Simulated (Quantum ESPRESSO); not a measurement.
# SiNi3 (Pm-3m) in Quantum ESPRESSO: equation of state, part 2 of 2

Quantum ESPRESSO 7.5. Earlier steps stand in the parts before.

## Step 3: Single point, PBEsol, collinear spin, ferromagnetic start, 10.66 Å³/atom

Contents of pw.in:

```
&CONTROL
  calculation = 'scf'
  prefix = 'pwscf'
  outdir = './tmp'
  pseudo_dir = './pseudo'
  tprnfor = .true.
  tstress = .true.
  disk_io = 'nowf'
/
&SYSTEM
  ibrav = 0
  nat = 4
  ntyp = 2
  ecutwfc = 45
  ecutrho = 360
  nbnd = 42
  occupations = 'smearing'
  smearing = 'fd'
  degauss = 0.00367493
  nspin = 2
  starting_magnetization(1) = 0.0556
  starting_magnetization(2) = 0
/
&ELECTRONS
  conv_thr = 8d-10
  electron_maxstep = 120
  mixing_beta = 0.3
/
ATOMIC_SPECIES
Ni    58.6934 ni_pbesol_v1.4.uspp.F.UPF
Si    28.0850 si_pbesol_v1.uspp.F.UPF
CELL_PARAMETERS angstrom
   3.4941292669    0.0000000000    0.0000000000
   0.0000000000    3.4941292669    0.0000000000
   0.0000000000    0.0000000000    3.4941292669
ATOMIC_POSITIONS crystal
Ni     0.5000000000    0.5000000000    0.0000000000
Ni     0.5000000000    0.0000000000    0.5000000000
Ni     0.0000000000    0.5000000000    0.5000000000
Si     0.0000000000    0.0000000000    0.0000000000
K_POINTS automatic
8 8 8 0 0 0
```

Potentials or basis: GBRV 1.5 PBEsol.

On the command line:

```console
OMP_NUM_THREADS=1 mpirun -n 2 pw.x -nk 2 -in pw.in > pw.out
```

Results (log left out):

```
Free energy                                           : -14135.9644 eV
Pressure                                              : -6.5 GPa
Band gap on the k mesh                                : none (metal or under the smearing width)
Net moment                                            : 0.00 μB per cell
Absolute moment                                       : 0.00 μB per cell
Valence electrons inside the program's atomic spheres : Ni 16.77; Si 2.06
```

## Step 4: Single point, PBEsol, collinear spin, ferromagnetic start, 10.89 Å³/atom

pw.in: that of step 3 with these lines changed.

```diff
@@ -32,5 +32,5 @@
 CELL_PARAMETERS angstrom
-   3.4941292669    0.0000000000    0.0000000000
-   0.0000000000    3.4941292669    0.0000000000
-   0.0000000000    0.0000000000    3.4941292669
+   3.5182274716    0.0000000000    0.0000000000
+   0.0000000000    3.5182274716    0.0000000000
+   0.0000000000    0.0000000000    3.5182274716
 ATOMIC_POSITIONS crystal
```

On the command line:

```console
OMP_NUM_THREADS=1 mpirun -n 2 pw.x -nk 2 -in pw.in > pw.out
```

It converged, with:

| Item | Value |
| --- | --- |
| Free energy | -14135.9185 eV |
| Pressure | -10.6 GPa |
| Band gap on the k mesh | none (metal or under the smearing width) |
| Net moment | 0.00 μB per cell |
| Absolute moment | 0.00 μB per cell |
| Valence electrons inside the program's atomic spheres | Ni 16.79; Si 2.08 |

## Step 5: Single point, PBEsol, collinear spin, ferromagnetic start, 11.11 Å³/atom

pw.in: that of step 4 with these lines changed.

```diff
@@ -32,5 +32,5 @@
 CELL_PARAMETERS angstrom
-   3.5182274716    0.0000000000    0.0000000000
-   0.0000000000    3.5182274716    0.0000000000
-   0.0000000000    0.0000000000    3.5182274716
+   3.5420000000    0.0000000000    0.0000000000
+   0.0000000000    3.5420000000    0.0000000000
+   0.0000000000    0.0000000000    3.5420000000
 ATOMIC_POSITIONS crystal
```

On the command line:

```console
OMP_NUM_THREADS=1 mpirun -n 2 pw.x -nk 2 -in pw.in > pw.out
```

The run converged. Its results:

```yaml
Free_energy: -14135.8511 eV
Pressure: -14.2 GPa
Band_gap_on_the_k_mesh: none (metal or under the smearing width)
Net_moment: 0.00 μB per cell
Absolute_moment: 0.00 μB per cell
Valence_electrons_inside_the_program's_atomic_spheres: Ni 16.80; Si 2.09
```

## Step 6: Single point, PBEsol, collinear spin, ferromagnetic start, 11.33 Å³/atom

pw.in: that of step 5 with these lines changed.

```diff
@@ -32,5 +32,5 @@
 CELL_PARAMETERS angstrom
-   3.5420000000    0.0000000000    0.0000000000
-   0.0000000000    3.5420000000    0.0000000000
-   0.0000000000    0.0000000000    3.5420000000
+   3.5654576373    0.0000000000    0.0000000000
+   0.0000000000    3.5654576373    0.0000000000
+   0.0000000000    0.0000000000    3.5654576373
 ATOMIC_POSITIONS crystal
```

Potentials or basis: GBRV 1.5 PBEsol.

On the command line:

```console
OMP_NUM_THREADS=1 mpirun -n 2 pw.x -nk 2 -in pw.in > pw.out
```

It converged, with:

* Free energy: -14135.7647 eV
* Pressure: -17.4 GPa
* Band gap on the k mesh: none (metal or under the smearing width)
* Net moment: 0.00 μB per cell
* Absolute moment: 0.00 μB per cell
* Valence electrons inside the program's atomic spheres: Ni 16.81; Si 2.11

## Step 7: Single point, PBEsol, collinear spin, ferromagnetic start, 11.55 Å³/atom

pw.in: that of step 6 with these lines changed.

```diff
@@ -32,5 +32,5 @@
 CELL_PARAMETERS angstrom
-   3.5654576373    0.0000000000    0.0000000000
-   0.0000000000    3.5654576373    0.0000000000
-   0.0000000000    0.0000000000    3.5654576373
+   3.5886106083    0.0000000000    0.0000000000
+   0.0000000000    3.5886106083    0.0000000000
+   0.0000000000    0.0000000000    3.5886106083
 ATOMIC_POSITIONS crystal
```

On the command line:

```console
OMP_NUM_THREADS=1 mpirun -n 2 pw.x -nk 2 -in pw.in > pw.out
```

Hardware: 2 MPI ranks of Arm Neoverse V2, shared host.

Results (log left out):

- Free energy: -14135.6616 eV
- Pressure: -20.2 GPa
- Band gap on the k mesh: none (metal or under the smearing width)
- Net moment: 0.00 μB per cell
- Absolute moment: 0.00 μB per cell
- Valence electrons inside the program's atomic spheres: Ni 16.83; Si 2.12

## Step 8: Single point, PBEsol, collinear spin, ferromagnetic start, 11.78 Å³/atom

pw.in: that of step 7 with these lines changed.

```diff
@@ -32,5 +32,5 @@
 CELL_PARAMETERS angstrom
-   3.5886106083    0.0000000000    0.0000000000
-   0.0000000000    3.5886106083    0.0000000000
-   0.0000000000    0.0000000000    3.5886106083
+   3.6114686170    0.0000000000    0.0000000000
+   0.0000000000    3.6114686170    0.0000000000
+   0.0000000000    0.0000000000    3.6114686170
 ATOMIC_POSITIONS crystal
```

On the command line:

```console
OMP_NUM_THREADS=1 mpirun -n 2 pw.x -nk 2 -in pw.in > pw.out
```

Hardware: 2 MPI ranks of Arm Neoverse V2, shared host.

The run converged. Its results:

| Quantity | Value |
| --- | --- |
| Free energy | -14135.5437 eV |
| Pressure | -22.7 GPa |
| Band gap on the k mesh | none (metal or under the smearing width) |
| Net moment | 0.00 μB per cell |
| Absolute moment | 0.00 μB per cell |
| Valence electrons inside the program's atomic spheres | Ni 16.84; Si 2.13 |

## Step 9: Equation of state, PBEsol, collinear spin, ferromagnetic start

Potentials or basis: GBRV 1.5 PBEsol.

No new run: the results of the series are fitted here.

Results:

```
Equilibrium volume : 10.38 Å³/atom (rough: see the caveat)
Bulk modulus       : 240 GPa (rough)
```

Energy against volume, from the lowest point:
| volume (Å³/atom) | energy (meV/atom) |
| --- | --- |
| 10.443 | 0.00 |
| 10.665 | 5.40 |
| 10.887 | 16.89 |
| 11.109 | 33.74 |
| 11.331 | 55.33 |
| 11.554 | 81.11 |
| 11.776 | 110.59 |

Caveat: the minimum lies near or beyond the end of the volumes run.
